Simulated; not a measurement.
## Molecular dynamics of Cs₂KBiBr₆

input.yaml

```yaml
accuracy: low
crystal:
  lattice:
    - [12.083042, 0.0, 0.0]
    - [0.0, 12.083042, 0.0]
    - [0.0, 0.0, 12.083042]
  atoms:
    - { symbol: K, position: [0.47690996, 0.45592291, 0.4872532] }
    - { symbol: Cs, position: [0.78126504, 0.95116353, 0.776174] }
    - { symbol: Cs, position: [0.22552268, 0.24616455, 0.21848309] }
    - { symbol: Bi, position: [0.03234931, 0.01573767, 0.04747238] }
    - { symbol: Br, position: [0.23235649, 0.47742541, 0.46184738] }
    - { symbol: Br, position: [0.5295867, 0.44974391, 0.20860203] }
    - { symbol: Br, position: [0.74005222, 0.47167382, 0.40978697] }
    - { symbol: Br, position: [0.69257494, 0.16241895, 0.54355219] }
    - { symbol: Br, position: [0.49357941, 0.72503619, 0.43986334] }
    - { symbol: Br, position: [0.43692432, 0.48872088, 0.74760657] }
    - { symbol: K, position: [0.06225128, -0.01401996, 0.54235928] }
    - { symbol: Cs, position: [0.24205435, 0.26442404, 0.7769906] }
    - { symbol: Cs, position: [0.76257209, 0.75404193, 0.20729037] }
    - { symbol: Bi, position: [0.48289142, 0.5044044, -0.00183073] }
    - { symbol: Br, position: [0.56296527, -0.19459717, 0.73706727] }
    - { symbol: Br, position: [0.01863278, 0.00037592, 0.28055199] }
    - { symbol: Br, position: [0.30828018, 0.04755009, 0.44873121] }
    - { symbol: Br, position: [-0.03333035, 0.70349735, 0.53169558] }
    - { symbol: Br, position: [-0.0133231, 0.25147748, 0.44258952] }
    - { symbol: Br, position: [0.05737329, -0.0471117, 0.83859678] }
    - { symbol: K, position: [0.01708196, 0.52453356, -0.05853595] }
    - { symbol: Cs, position: [0.27438165, 0.74435357, 0.29944436] }
    - { symbol: Cs, position: [0.75912964, 0.36466739, 0.71048356] }
    - { symbol: Bi, position: [0.50345451, -0.03401363, 0.53053324] }
    - { symbol: Br, position: [0.66418199, 0.62118484, -0.04566131] }
    - { symbol: Br, position: [0.03588854, 0.45333125, 0.70054734] }
    - { symbol: Br, position: [0.24148616, 0.43625405, -0.0122595] }
    - { symbol: Br, position: [-0.04832638, 0.24680973, -0.05300652] }
    - { symbol: Br, position: [0.0313966, 0.75661997, 0.08687957] }
    - { symbol: Br, position: [0.00678733, 0.52345384, 0.22082188] }
    - { symbol: K, position: [0.5025479, -0.08114883, -0.02247104] }
    - { symbol: Cs, position: [0.74736705, 0.1945956, 0.2590927] }
    - { symbol: Cs, position: [0.26119364, 0.73361601, 0.73061072] }
    - { symbol: Bi, position: [-0.02370178, 0.48066642, 0.44985541] }
    - { symbol: Br, position: [0.26640647, 0.07008034, 0.00776334] }
    - { symbol: Br, position: [0.4415558, 0.06912264, 0.70684829] }
    - { symbol: Br, position: [0.8024354, -0.02548274, 0.04074694] }
    - { symbol: Br, position: [0.34127657, 0.70789845, 0.02308612] }
    - { symbol: Br, position: [0.54402072, 0.30436704, -0.05683107] }
    - { symbol: Br, position: [0.54258103, 0.02226176, 0.28328859] }
basis:
  ecutwfc: 420.0
kpoints:
  mp_grid: { grid: [1, 1, 1] }
hamiltonian:
  xc: pbe
  dispersion: d3bj
scf:
  occupations: { method: fermi_dirac, width: 0.05 }
  lower_state_search: "off"
md:
  timestep: 2
  n_steps: 400
  ensemble: nvt_langevin
  temperature: 1920.0
  initial_velocities: maxwell_boltzmann
  seed: 894101
  friction: 0.005
```

Command:

```bash
$ dft run input.yaml --threads 4 --pin off --max-ram 10240MiB --backend cpu --events-out ev --progress --plain --runs-dir out
```

It goes on from the last frame of an earlier run, with new velocities.

Output, in part (step lines):

```
md step     0: t =     0.00 fs  T =  1872.0 K  F+E_penalty+E_count = -167958.68526526 eV  E_kin = 9.678989 eV  (9 SCF iters)
md step     1: t =     2.00 fs  T =  1925.4 K  F+E_penalty+E_count = -167958.71343562 eV  E_kin = 9.955173 eV  (7 SCF iters)
md step     2: t =     4.00 fs  T =  1952.8 K  F+E_penalty+E_count = -167958.71833770 eV  E_kin = 10.096872 eV  (7 SCF iters)
md step     3: t =     6.00 fs  T =  2031.8 K  F+E_penalty+E_count = -167958.69780018 eV  E_kin = 10.504975 eV  (7 SCF iters)
md step     4: t =     8.00 fs  T =  1956.8 K  F+E_penalty+E_count = -167958.66172732 eV  E_kin = 10.117625 eV  (7 SCF iters)
md step     5: t =    10.00 fs  T =  1878.1 K  F+E_penalty+E_count = -167958.61854486 eV  E_kin = 9.710291 eV  (5 SCF iters)
md step     6: t =    12.00 fs  T =  1816.2 K  F+E_penalty+E_count = -167958.57079376 eV  E_kin = 9.390666 eV  (5 SCF iters)
md step     7: t =    14.00 fs  T =  1831.0 K  F+E_penalty+E_count = -167958.51996009 eV  E_kin = 9.467143 eV  (5 SCF iters)
[... lines left out ...]
```

The steps, from the saved trajectory:

```tsv
time (fs)	T (K)	potential energy less start (eV)
0.0	1872	0.000
26.0	1846	0.637
52.0	1601	1.325
78.0	1575	1.498
104.0	1478	2.357
130.0	1437	2.960
156.0	1566	2.663
182.0	1571	2.574
208.0	1696	2.421
234.0	1555	2.627
260.0	1517	3.107
286.0	1460	3.174
312.0	1711	2.057
338.0	1923	0.935
364.0	1928	1.532
390.0	1713	2.273
416.0	1793	2.165
442.0	1896	2.027
468.0	1648	1.877
494.0	1734	1.363
520.0	2039	1.538
546.0	1800	1.836
572.0	1936	1.984
598.0	1996	2.388
624.0	1558	2.232
650.0	1457	2.712
676.0	1635	2.805
702.0	1919	1.755
728.0	2150	1.153
754.0	1962	1.799
780.0	1852	2.577
```

The run went to its last step. A run of 0.8 ps of so small a system gives no equilibrium averages. Limits of this set-up: low accuracy level.

Mean squared displacements from the first frame to the last, about the centre of mass: K 2.27 Å², Cs 2.26 Å², Bi 0.51 Å², Br 2.47 Å².

Last frame:

```xyz
40
Lattice="12.0830 0.0000 0.0000 0.0000 12.0830 0.0000 0.0000 0.0000 12.0830" Properties=species:S:1:pos:R:3
K 6.274 6.127 6.256
Cs 9.250 9.515 9.029
Cs 3.620 3.022 3.629
Bi 0.205 -0.126 -0.584
Br 3.874 6.070 4.604
Br 6.629 5.652 2.442
Br 9.119 6.054 6.697
Br 8.780 0.673 6.620
Br 6.715 9.376 5.755
Br 3.864 5.779 8.743
K -0.058 -0.310 4.971
Cs 2.813 2.392 8.044
Cs 8.256 8.902 2.724
Bi 5.703 5.414 -0.458
Br 5.376 0.145 8.738
Br -0.737 0.703 1.934
Br 3.201 -0.476 5.828
Br -1.262 8.611 4.687
Br -0.475 2.715 5.950
Br 0.551 -2.226 8.372
K 1.698 7.805 -1.793
Cs 2.970 8.480 2.256
Cs 9.717 3.749 8.932
Bi 6.199 0.260 6.041
Br 8.513 6.865 -0.951
Br 0.708 5.768 8.107
Br 3.324 4.109 0.463
Br 1.386 2.275 -1.303
Br -0.496 9.260 0.563
Br 0.581 5.223 2.498
K 5.696 -0.927 -0.383
Cs 9.788 4.092 1.297
Cs 3.880 8.904 7.825
Bi -0.543 5.792 5.593
Br 2.713 -1.243 0.084
Br 5.918 2.753 6.054
Br 9.123 -0.460 -0.568
Br 4.474 7.955 -0.416
Br 7.180 3.179 -0.130
Br 5.983 0.101 3.167
```

The run took 21 min on 4 threads of Intel(R) Xeon(R) Platinum 8488C (Sapphire Rapids), on a shared host, peak memory 1.8 GiB.
